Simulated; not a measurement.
GdO: equation of state with PBEsol

Crystal: GdO.

```
CELL_PARAMETERS angstrom
0.00000 2.70000 2.70000
2.70000 0.00000 2.70000
2.70000 2.70000 0.00000
ATOMIC_POSITIONS crystal
Gd 0.00000 0.00000 0.00000
O 0.75000 0.75000 0.75000
```

- Program: an electronic-structure code
- Task: equation of state
- Functional: PBEsol
- Potentials or basis: built-in PAW
- Cutoff: 420 eV
- Density cutoff: 1680 eV
- k mesh: 9 × 9 × 9
- Occupations: fermi-dirac, width 0.05 eV
- Spin: collinear spin, ferromagnetic start
- Starting moments: [7.0, 0.0] μB

The equilibrium volume is 18.75 Å³/atom. The bulk modulus is 103 GPa. The pressure derivative of the bulk modulus is 4.1 (rough: it moves with the points fitted).

Energy against volume, from the lowest point:
```
volume (Å³/atom)  energy (meV/atom)
          18.502               0.69
          18.896               0.00
          19.289               4.36
          19.683              13.32
          20.077              26.40
          20.470              43.24
          20.864              63.29
```

All runs of the series together: 43 s on 2 threads of Arm Neoverse V2, with other jobs on the host.

Caveat: without U or exact exchange the f levels are misplaced, which can close gaps and shift moments and volumes. The state reached can hang on the start; a lower one may exist.
